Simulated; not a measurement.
# HfBiH2: what a guessed cell relaxes into

The task: take a trial cell of HfBiH2 to zero force and stress.

Method: DFT PBE, scalar-relativistic, plane waves, PAW.

## Step 1: Starting point

Symmetry: P4/mmm, No. 123, tetragonal system. Conventional cell: a = 4.077 Å, b = 4.077 Å, c = 3.787 Å, α = 90.00°, β = 90.00°, γ = 90.00°. Hf (site symmetry 4/mmm) is surrounded by 8 H at 2.78 Å and 4 Bi at 2.88 Å. Around Bi (site symmetry 4/mmm) lie 8 H at 2.78 Å and 4 Hf at 2.88 Å. Around H (site symmetry mmm) lie 4 Hf at 2.78 Å and 4 Bi at 2.78 Å.

Structure file:

```cif
data_structure
_symmetry_space_group_name_H-M 'P 1'
_symmetry_Int_Tables_number 1
_cell_length_a 4.0774
_cell_length_b 4.0774
_cell_length_c 3.7872
_cell_angle_alpha 90.000
_cell_angle_beta 90.000
_cell_angle_gamma 90.000
_cell_volume 62.96
loop_
_atom_site_label
_atom_site_type_symbol
_atom_site_fract_x
_atom_site_fract_y
_atom_site_fract_z
_atom_site_occupancy
Hf1 Hf 0.00000 0.00000 0.00000 1
Bi1 Bi 0.50000 0.50000 0.00000 1
H1 H 0.00000 0.50000 0.50000 1
H2 H 0.50000 0.00000 0.50000 1
```

The cell is invented: species swapped into a database cell of MnGaNi2 (P4/mmm, No. 123), with Hf on the Mn sites, Bi on the Ga sites and H on the Ni sites. Its size is a rough estimate.

## Step 2: The guess as it stands, on a coarse mesh

The input, input.yaml:

```yaml
crystal:
  lattice:
    - [4.07735217, 0.0, 0.0]
    - [0.0, 4.07735217, 0.0]
    - [0.0, 0.0, 3.78719955]
  atoms:
    - { symbol: Hf, position: [0.0, 0.0, 0.0] }
    - { symbol: Bi, position: [0.5, 0.5, 0.0] }
    - { symbol: H, position: [0.0, 0.5, 0.5] }
    - { symbol: H, position: [0.5, 0.0, 0.5] }
basis:
  ecutwfc: 420
kpoints:
  mp_grid: { grid: [4, 4, 4] }
hamiltonian:
  xc: pbe
scf:
  occupations: { method: gaussian, width: 0.1 }
  lower_state_search: "off"
output:
  forces: true
  stress: true
  eigenvalues: true
```

Launch:

```bash
dft run input.yaml --threads 1 --pin off --max-ram 2560MiB --backend cpu --events-out ev --progress --plain --runs-dir out
```

Log, cut to the lines that bear on the results:

```text
[...]
SCF converged after 7 iterations
Free energy (F): -28146.827762 eV
[...]
E sigma→0 (E₀):  -28146.820500 eV
Entropy (-TS):   -0.014523 eV (-3.631 meV/atom)
Fermi energy:    13.109772 eV
[...]
--- Forces (eV/Å), atoms counted from 1 ---
  atom   1  Hf    -0.00000000     0.00000000     0.00000000
  atom   2  Bi     0.00000000     0.00000000     0.00000000
  atom   3  H      0.00000000     0.00000000     0.00000000
  atom   4  H     -0.00000000     0.00000000     0.00000000
[...]
--- Stress (GPa, compression-positive) ---
        0.207458       0.000000       0.000000
        0.000000       0.207458       0.000000
        0.000000       0.000000      -6.140150
  P = ⅓ Tr σ = -1.9084 GPa (-19.084 kbar)
--- Band table (eV; the first three rows and the last of 18) ---
  k-point 0: bands = ["-49.9712", "-18.6312", "-18.6312", "-18.4968", "-9.7842", "-9.7347", "-9.6599", "-9.6599", "-9.6496", "0.0392", "0.0431", "0.0431", "0.0504", "0.0546", "0.0546", "0.0661", "0.4460", "9.2310", "9.7303", "12.3646", "12.3646", "13.6168", "14.1934", "15.0899", [...]
[...]
```

It took 2.2 s on 1 thread of Arm Neoverse V1, shared host; peak memory 0.33 GiB.

Read-out: pressure -1.9 GPa, largest force 0.00 eV/Å, gap on this mesh none (metal). The coarse relaxation is skipped.

## Step 3: Final relaxation

input.yaml: that of step 2 with these lines changed.

```diff
@@ -13,3 +13,3 @@
 kpoints:
-  mp_grid: { grid: [4, 4, 4] }
+  mp_grid: { grid: [12, 12, 12] }
 hamiltonian:
@@ -18,3 +18,2 @@
   occupations: { method: gaussian, width: 0.1 }
-  lower_state_search: "off"
 output:
@@ -23 +22,6 @@
   eigenvalues: true
+relax:
+  adjacent_minimum: "off"
+  f_tol: 0.01
+  max_steps: 80
+  cell: { stress_tol: 0.05 }
```

Launch:

```bash
dft run input.yaml --threads 1 --pin off --max-ram 2560MiB --backend cpu --events-out ev --progress --plain --runs-dir out
```

Log:

```text
Warning: RAYON_NUM_THREADS=1 ignored (pool sized by the plan → 1); use --threads N
Engine: dft, aarch64-unknown-linux-gnu
Pseudopotentials: kind: paw
Pseudopotential: Hf, paw, valence charge 26, recommended cutoff 420 eV (normal), Hf.paw
Pseudopotential: Bi, paw, valence charge 15, recommended cutoff 420 eV (normal), Bi.paw
Pseudopotential: H, paw, valence charge 1, recommended cutoff 420 eV (normal), H.paw
Functional definition: PBE
  parameter kappa = 0.804
  parameter beta = 0.06672455060314922
  exchange = pbe_x(kappa = kappa, mu = beta*pi^2/3)
  correlation = pbe_c(beta = beta)
Crystal: 4 atoms, lattice volume = 62.961 Å³
Basis set: ecut = 420 eV, 1245 PW (Γ), exchange–correlation on 60×60×54 points (8 copies of the dense FFT grid, shifted against one another)
Bands: 26, of which v1, the nominal top of the filled ones, is band 22 counted from 1 (21 counted from 0)
Symmetry: 16 space group operations
Space group: P4/mmm (ITA 123), of the structure as read, at distance tolerance 4.0e-5 Å
k-points: 196 of 1728
Non-local potential: Hf, projectors of the file, l = 0: 3, l = 1: 2, l = 2: 2, l = 3: 3
Non-local potential: Bi, projectors of the file, l = 0: 2, l = 1: 2, l = 2: 2, l = 3: 2
Non-local potential: H, projectors of the file, l = 0: 2, l = 1: 1
PAW form: soft (Blöchl's): semilocal exchange-correlation on the pseudo side does not see the compensation charge
PAW one-centre angular grid: Hf, 590 points (default); XC on 64 Gauss nodes
PAW one-centre angular grid: Bi, 590 points (default); XC on 64 Gauss nodes
PAW one-centre angular grid: H, 110 points (default); XC on 64 Gauss nodes
Initial density: superposition of atomic densities (neutral atoms: chi_scale 0, normalization atom), corrected by the library's trained network
Initial wavefunctions: pseudopotential atomic-orbital guess
Functional: x = pbe(κ = 0.804, μ = 0.2195149727645171), c = pbe(β = 0.06672455060314922)
SCF iter   1: F=—  HF=-28146.809418 eV  |F-HF|=—  |Δ(HF+E_count)|=         —  Δρ=2.37e-3  dr2=2.87e-3  ethr=1.77e-3  ⟨swp⟩=4.6  Hψ=18161  notcnv=0
preconditioner: auto → Kerker (q_TF=auto, 2.560 Å⁻¹)  [metal: Δε(μ)=0.004 eV  Ē_g=15.031 eV  σ=0.100 eV  W_gap=0.02  n_scr=18 (ndim 8)  ℏωp=27.7 eV  f_vac=0.000  D(μ)=2.00/eV (n_scr^D=18)]
SCF iter   2: F=—  HF=-28146.810971 eV  |F-HF|=—  |Δ(HF+E_count)|=   1.55e-3  Δρ=1.49e-3  dr2=1.29e-3  ethr=6.68e-6  ⟨swp⟩=2.4  Hψ=9511  notcnv=0
SCF iter   3: F=—  HF=-28146.811422 eV  |F-HF|=—  |Δ(HF+E_count)|=   4.52e-4  Δρ=4.35e-4  dr2=1.61e-4  ethr=2.99e-6  ⟨swp⟩=2.0  Hψ=7495  notcnv=0
SCF iter   4: F=—  HF=-28146.811327 eV  |F-HF|=—  |Δ(HF+E_count)|=   9.53e-5  Δρ=2.10e-4  dr2=3.40e-5  ethr=3.74e-7  ⟨swp⟩=2.0  Hψ=9297  notcnv=0
SCF iter   5: F=—  HF=-28146.811316 eV  |F-HF|=—  |Δ(HF+E_count)|=   1.12e-5  Δρ=9.14e-5  dr2=5.96e-6  ethr=7.90e-8  ⟨swp⟩=2.0  Hψ=7228  notcnv=0
SCF iter   6: F=—  HF=-28146.811317 eV  |F-HF|=—  |Δ(HF+E_count)|=   1.38e-6  Δρ=2.13e-5  dr2=3.44e-7  ethr=1.39e-8  ⟨swp⟩=2.0  Hψ=6017  notcnv=0
SCF iter   7: F=-28146.811317 eV  HF=-28146.811317 eV  |F-HF|=9.46e-10  |Δ(HF+E_count)|=   8.58e-8  Δρ=6.42e-6  dr2=2.54e-8  ethr=2.33e-10  ⟨swp⟩=5.6  Hψ=20255  notcnv=0
the search or the solves at the SCF's close seem to have found levels that the self-consistency loop had missed (the run counts 1). By its estimate they hold under 1e-12 electrons; where the run keeps them, the occupations were computed again with them
SCF 1 converged in 7 iterations: F = -28146.811317 eV  dr2 = 2.54e-8
relax step   1: F+E_penalty+E_count = -28146.81131738 eV  Δ(F+E_penalty+E_count) = +0.000e0 eV  max|allowed force component| = 1.525e-28 eV/Å  Δτ_max = 0.0000 Å  P = -1.315 GPa  Ω = 62.961 Å³  (7 SCF iters, dr2 threshold 1.00e-7 eV, accepted)
Crystal: 4 atoms, lattice volume = 60.992 Å³
Basis set: ecut = 420 eV, 1197 PW (Γ), exchange–correlation on 60×60×54 points (8 copies of the dense FFT grid, shifted against one another)
Initial density: handed on by an earlier stage of this run
Initial wavefunctions: those handed on with the density
iter 1 solved again at ethr=9.95e-5 eV; its pass at ethr=3.10e-3 eV (dr2=4.28e-2 eV) is discarded
SCF iter   1: F=—  HF=-28146.953736 eV  |F-HF|=—  |Δ(HF+E_count)|=         —  Δρ=5.30e-3  dr2=4.33e-2  ethr=9.95e-5  ⟨swp⟩=1.6  Hψ=31650  notcnv=0
preconditioner: auto → Kerker (q_TF=auto, 2.574 Å⁻¹)  [metal: Δε(μ)=0.002 eV  Ē_g=15.036 eV  σ=0.100 eV  W_gap=0.01  n_scr=18 (ndim 8)  ℏωp=28.1 eV  f_vac=0.000  D(μ)=2.89/eV (n_scr^D=26)]
SCF iter   2: F=—  HF=-28146.946402 eV  |F-HF|=—  |Δ(HF+E_count)|=   7.33e-3  Δρ=3.25e-3  dr2=1.62e-2  ethr=9.95e-5  ⟨swp⟩=1.2  Hψ=5143  notcnv=0
SCF iter   3: F=—  HF=-28146.942125 eV  |F-HF|=—  |Δ(HF+E_count)|=   4.28e-3  Δρ=6.72e-4  dr2=5.17e-4  ethr=3.78e-5  ⟨swp⟩=2.0  Hψ=7723  notcnv=0
SCF iter   4: F=—  HF=-28146.941693 eV  |F-HF|=—  |Δ(HF+E_count)|=   4.33e-4  Δρ=4.93e-4  dr2=2.29e-4  ethr=1.20e-6  ⟨swp⟩=3.0  Hψ=9909  notcnv=0
SCF iter   5: F=—  HF=-28146.941609 eV  |F-HF|=—  |Δ(HF+E_count)|=   8.43e-5  Δρ=1.66e-4  dr2=2.20e-5  ethr=5.33e-7  ⟨swp⟩=2.0  Hψ=7522  notcnv=0
SCF iter   6: F=—  HF=-28146.941607 eV  |F-HF|=—  |Δ(HF+E_count)|=   1.48e-6  Δρ=5.41e-5  dr2=1.34e-6  ethr=5.12e-8  ⟨swp⟩=2.0  Hψ=9328  notcnv=0
SCF iter   7: F=-28146.941607 eV  HF=-28146.941607 eV  |F-HF|=1.27e-7  |Δ(HF+E_count)|=   6.60e-8  Δρ=1.49e-5  dr2=1.51e-7  ethr=9.30e-10  ⟨swp⟩=7.3  Hψ=27464  notcnv=0
SCF 2 converged in 7 iterations: F = -28146.941607 eV  dr2 = 1.51e-7
relax step   2: F+E_penalty+E_count = -28146.94160699 eV  Δ(F+E_penalty+E_count) = -1.303e-1 eV  max|allowed force component| = 1.431e-28 eV/Å  Δτ_max = 0.0000 Å  P = -0.799 GPa  Ω = 60.992 Å³  energy of the carried Pulay correction = +9.940e-4 eV  (7 SCF iters, dr2 threshold 4.00e-7 eV, accepted)
Crystal: 4 atoms, lattice volume = 59.662 Å³
Basis set: ecut = 420 eV, 1139 PW (Γ), exchange–correlation on 60×60×54 points (8 copies of the dense FFT grid, shifted against one another)
iter 1 solved again at ethr=1.28e-4 eV; its pass at ethr=3.10e-3 eV (dr2=5.51e-2 eV) is discarded
SCF iter   1: F=—  HF=-28147.089455 eV  |F-HF|=—  |Δ(HF+E_count)|=         —  Δρ=6.28e-3  dr2=5.68e-2  ethr=1.28e-4  ⟨swp⟩=2.0  Hψ=34420  notcnv=0
preconditioner: auto → Kerker (q_TF=auto, 2.583 Å⁻¹)  [metal: Δε(μ)=0.003 eV  Ē_g=15.059 eV  σ=0.100 eV  W_gap=0.02  n_scr=18 (ndim 8)  ℏωp=28.4 eV  f_vac=0.000  D(μ)=2.93/eV (n_scr^D=26)]
SCF iter   2: F=—  HF=-28147.079183 eV  |F-HF|=—  |Δ(HF+E_count)|=   1.03e-2  Δρ=3.81e-3  dr2=2.10e-2  ethr=1.28e-4  ⟨swp⟩=1.3  Hψ=5449  notcnv=0
SCF iter   3: F=—  HF=-28147.073482 eV  |F-HF|=—  |Δ(HF+E_count)|=   5.70e-3  Δρ=6.78e-4  dr2=4.73e-4  ethr=4.87e-5  ⟨swp⟩=2.1  Hψ=7388  notcnv=0
SCF iter   4: F=—  HF=-28147.073294 eV  |F-HF|=—  |Δ(HF+E_count)|=   1.88e-4  Δρ=5.55e-4  dr2=2.64e-4  ethr=1.10e-6  ⟨swp⟩=3.0  Hψ=10945  notcnv=0
SCF iter   5: F=—  HF=-28147.073172 eV  |F-HF|=—  |Δ(HF+E_count)|=   1.22e-4  Δρ=2.25e-4  dr2=4.62e-5  ethr=6.14e-7  ⟨swp⟩=2.0  Hψ=9112  notcnv=0
SCF iter   6: F=—  HF=-28147.073156 eV  |F-HF|=—  |Δ(HF+E_count)|=   1.57e-5  Δρ=7.53e-5  dr2=4.97e-6  ethr=1.07e-7  ⟨swp⟩=2.1  Hψ=9236  notcnv=0
SCF iter   7: F=-28147.073153 eV  HF=-28147.073153 eV  |F-HF|=6.89e-8  |Δ(HF+E_count)|=   3.13e-6  Δρ=1.90e-5  dr2=2.59e-7  ethr=9.30e-10  ⟨swp⟩=7.1  Hψ=36694  notcnv=0
SCF 3 converged in 7 iterations: F = -28147.073153 eV  dr2 = 2.59e-7
relax step   3: F+E_penalty+E_count = -28147.07315328 eV  Δ(F+E_penalty+E_count) = -1.315e-1 eV  max|allowed force component| = 2.958e-29 eV/Å  Δτ_max = 0.0000 Å  P = -0.878 GPa  Ω = 59.662 Å³  energy of the carried Pulay correction = +1.669e-3 eV  (7 SCF iters, dr2 threshold 4.00e-7 eV, accepted)
[... 12 lines left out ...]
relax step   4: F+E_penalty+E_count = -28147.12626074 eV  Δ(F+E_penalty+E_count) = -5.311e-2 eV  max|allowed force component| = 1.911e-29 eV/Å  Δτ_max = 0.0000 Å  P = +1.466 GPa  Ω = 57.227 Å³  energy of the carried Pulay correction = +2.987e-3 eV  (7 SCF iters, dr2 threshold 4.00e-7 eV, accepted)
[... 11 lines left out ...]
relax step   5: F+E_penalty+E_count = -28147.13140768 eV  Δ(F+E_penalty+E_count) = -5.147e-3 eV  max|allowed force component| = 2.842e-29 eV/Å  Δτ_max = 0.0000 Å  P = -0.010 GPa  Ω = 58.130 Å³  energy of the carried Pulay correction = +2.472e-3 eV  (6 SCF iters, dr2 threshold 4.00e-7 eV, accepted)
[... 9 lines left out ...]
relax step   6: F+E_penalty+E_count = -28147.13143827 eV  Δ(F+E_penalty+E_count) = -3.059e-5 eV  max|allowed force component| = 2.287e-28 eV/Å  Δτ_max = 0.0000 Å  P = -0.002 GPa  Ω = 58.114 Å³  energy of the carried Pulay correction = +2.480e-3 eV  (5 SCF iters, dr2 threshold 2.34e-8 eV, accepted)
[... 12 lines left out ...]
relax step   7: F+E_penalty+E_count = -28147.13080783 eV  Δ(F+E_penalty+E_count) = +6.304e-4 eV  max|allowed force component| = 3.049e-28 eV/Å  Δτ_max = 0.0000 Å  P = -0.015 GPa  Ω = 58.114 Å³  stress off target by 6.26e-2 GPa  SCF on the basis re-selected at this cell (its energy is not comparable with the rows above)  (7 SCF iters)
[... 10 lines left out ...]
relax step   8: F+E_penalty+E_count = -28147.13082611 eV  Δ(F+E_penalty+E_count) = -1.828e-5 eV  max|allowed force component| = 1.183e-30 eV/Å  Δτ_max = 0.0000 Å  P = +0.000 GPa  Ω = 58.098 Å³  energy of the carried Pulay correction = +1.030e-5 eV  (5 SCF iters, dr2 threshold 9.81e-9 eV, accepted)
iter 1 solved again at ethr=1.98e-8 eV; its pass at ethr=3.10e-3 eV (dr2=8.53e-6 eV) is discarded
SCF iter   1: F=—  HF=-28147.130814 eV  |F-HF|=—  |Δ(HF+E_count)|=         —  Δρ=2.70e-6  dr2=2.96e-9  ethr=1.98e-8  ⟨swp⟩=4.0  Hψ=35175  notcnv=0
SCF iter   2: F=—  HF=-28147.130817 eV  |F-HF|=—  |Δ(HF+E_count)|=   3.00e-6  Δρ=1.72e-6  dr2=1.49e-9  ethr=6.88e-12  ⟨swp⟩=3.2  Hψ=12569  notcnv=0
SCF iter   3: F=—  HF=-28147.130817 eV  |F-HF|=—  |Δ(HF+E_count)|=  2.40e-10  Δρ=5.19e-7  dr2=2.29e-10  ethr=3.45e-12  ⟨swp⟩=2.0  Hψ=5933  notcnv=0
SCF iter   4: F=—  HF=-28147.130817 eV  |F-HF|=—  |Δ(HF+E_count)|=  7.28e-12  Δρ=3.32e-7  dr2=7.14e-11  ethr=1.00e-12  ⟨swp⟩=1.0  Hψ=5096  notcnv=0
SCF iter   5: F=-28147.130817 eV  HF=-28147.130817 eV  |F-HF|=4.37e-11  |Δ(HF+E_count)|=  3.64e-12  Δρ=9.09e-8  dr2=5.47e-12  ethr=1.00e-12  ⟨swp⟩=5.7  Hψ=20482  notcnv=0
SCF 9 converged in 5 iterations: F = -28147.130817 eV  dr2 = 5.47e-12
relax step   9: F+E_penalty+E_count = -28147.13081721 eV  Δ(F+E_penalty+E_count) = +8.896e-6 eV  max|allowed force component| = 9.540e-30 eV/Å  Δτ_max = 0.0000 Å  P = +0.000 GPa  Ω = 58.098 Å³  stress off target by 3.00e-3 GPa  SCF on the basis re-selected at this cell (its energy is not comparable with the rows above)  (5 SCF iters)
basis re-selected at this cell: Δ(F+E_penalty+E_count) = +8.896e-6 eV, ΔP = -0.000 GPa vs the last step (what re-selecting the basis moved, of the pressure what is left beyond the Pulay correction that the steps carried, after the strain that the cell walked since its last selection, with what the two solves' SCF thresholds leave and, on support functions, any second-order correction that the steps lacked; it is no measure of the basis error at this ecutwfc). This SCF's stress stands 3.00e-3 GPa from its target on what of the cell is left free (relax.cell.stress_tol is 5.00e-2 GPa) and its largest allowed force component is 9.54e-30 eV/Å (relax.f_tol is 1.00e-2 eV/Å): within both
SCF converged after 5 iterations
Free energy (F): -28147.130817 eV
Harris-Foulkes:  -28147.130817 eV  (|F-HF|=4.37e-11)
Internal energy: -28147.116873 eV  (E = F + TS)
E sigma→0 (E₀):  -28147.123845 eV
Entropy (-TS):   -0.013944 eV (-3.486 meV/atom)
Fermi energy:    14.609253 eV
--- Per-component energies (eV) ---
  E_band       = -148.250630
  E_kinetic    = 749.922493
  E_local      = -7460.854341  (includes V_loc(G=0)·N_el)
  E_nonlocal   = -683.170966
  E_hartree    = 3269.043631
  E_xc         = -467.537966
  E_vxc        = -431.731674  (∫ρ·V_xc dr)
  E_paw        = -17590.186033  (= ΣΔE_a)
  E_vpaw       = 1139.498671  (= ΣTr[D̂ρ^β])
  E_aug_tail   = -0.002297  (compensation charges beyond the density's cutoff)
  E_ewald      = -5964.331393
  E_smearing   = -0.013944  (= −TS)
  E_closure    = 0.000000  (closes the sum)
  Σ components = -28147.130817   (vs F -28147.130817, Δ=0.00e0)
--- Forces (eV/Å), atoms counted from 1 ---
  atom   1  Hf     0.00000000     0.00000000     0.00000000
  atom   2  Bi     0.00000000     0.00000000     0.00000000
  atom   3  H     -0.00000000     0.00000000     0.00000000
  atom   4  H      0.00000000    -0.00000000     0.00000000
  max |Σ_I F_I| component: 1.27e-29 eV/Å
--- Stress (GPa, compression-positive) ---
        0.001760       0.000000       0.000000
        0.000000       0.001760       0.000000
        0.000000       0.000000      -0.002996
  P = ⅓ Tr σ = 0.0002 GPa (0.002 kbar)
--- Band table (eV; the first three rows and the last of 196) ---
  k-point 0: bands = ["-48.3373", "-17.0382", "-17.0382", "-16.6513", "-8.4851", "-8.2590", "-8.2028", "-8.1913", "-8.1913", "1.3920", "1.6584", "1.6584", "1.6767", "1.6900", "1.6995", "1.6995", "1.7424", "10.1667", "10.6344", "12.8325", "12.8325", "15.0784", "15.3616", "17.5390", "17.5390", "18.0343"]
  k-point 1: bands = ["-48.3363", "-17.0359", "-17.0359", "-16.6748", "-8.4642", "-8.2582", "-8.2016", "-8.1986", "-8.1986", "1.4910", "1.6585", "1.6585", "1.6760", "1.6895", "1.7010", "1.7010", "1.7397", "10.2469", "10.6638", "12.9091", "12.9091", "15.2055", "15.3958", "16.7230", "17.2690", "17.2690"]
  k-point 2: bands = ["-48.3335", "-17.0295", "-17.0295", "-16.7382", "-8.4070", "-8.2560", "-8.2185", "-8.2185", "-8.1984", "1.6588", "1.6588", "1.6739", "1.6883", "1.7051", "1.7051", "1.7287", "1.7886", "10.4855", "10.6043", "13.1258", "13.1258", "15.2351", "15.4921", "15.7296", "16.6674", "16.6674"]
  k-point 195: bands = ["-48.3215", "-17.0209", "-17.0209", "-16.9857", "-8.3115", "-8.3115", "-8.2522", "-8.1579", "-8.1466", "1.6608", "1.6608", "1.6721", "1.6803", "1.7071", "1.7208", "1.7208", "4.5990", "9.8724", "9.8724", "10.8060", "12.4799", "12.4799", "15.9702", "16.5798", "16.9051", "17.7649"]
--- Relaxed structure (7 steps of the walk, 7 accepted, 2 SCFs on fresh bases) ---
  F+E_penalty+E_count = -28147.13081721 eV   max|allowed force component| = 9.540e-30 eV/Å   (the final SCF, on the basis selected at the relaxed cell)
  cell:  # Å, volume = 58.0981 Å³
    - [4.2460286378862095, 1.788855182777115e-34, 0.0]
    - [1.788855182777115e-34, 4.2460286378862095, 0.0]
    - [0.0, 0.0, 3.222522176460354]
  atoms:
    - { symbol: Hf, position: [3.133804258423492e-36, 8.879592562966288e-37, 0.0] }
    - { symbol: Bi, position: [0.5, 0.5, 0.0] }
    - { symbol: H, position: [5.852458734682354e-37, 0.5, 0.5] }
    - { symbol: H, position: [0.5, -4.497455973450451e-37, 0.5] }
```

Wall time 3.3 min (1 thread of Arm Neoverse V1, shared host); peak memory 0.54 GiB.

Relaxation path:

```csv
step,E - E(step 1) (eV/cell),largest force component (eV/Å),pressure (GPa),volume (Å³)
1,0.0000,0.0000,-1.32,62.96
2,-0.1303,0.0000,-0.80,60.99
3,-0.2618,0.0000,-0.88,59.66
4,-0.3149,0.0000,1.47,57.23
5,-0.3201,0.0000,-0.01,58.13
6,-0.3201,0.0000,0.00,58.11
7,-0.3195,0.0000,-0.01,58.11
8,-0.3195,0.0000,0.00,58.10
9,-0.3195,0.0000,0.00,58.10
```

Step 1 is the start. Steps 7, 9 each repeat the geometry before them on a plane-wave basis chosen anew, so the energy can jump there without any move.

|  | before | after | change |
| --- | --- | --- | --- |
| a (Å) | 4.077 | 4.246 | +4.1 % |
| b (Å) | 4.077 | 4.246 | +4.1 % |
| c (Å) | 3.787 | 3.223 | -14.9 % |
| volume (Å³/atom) | 15.74 | 14.52 | -7.7 % |
| shortest distance (Å) | 2.782 | 2.665 | -4.2 % |
| space group (0.01 Å) | P4/mmm | P4/mmm | same |

The run keeps the 16 symmetry operations of the start, so it could not have lowered the symmetry.

[end of part 1 of 2]
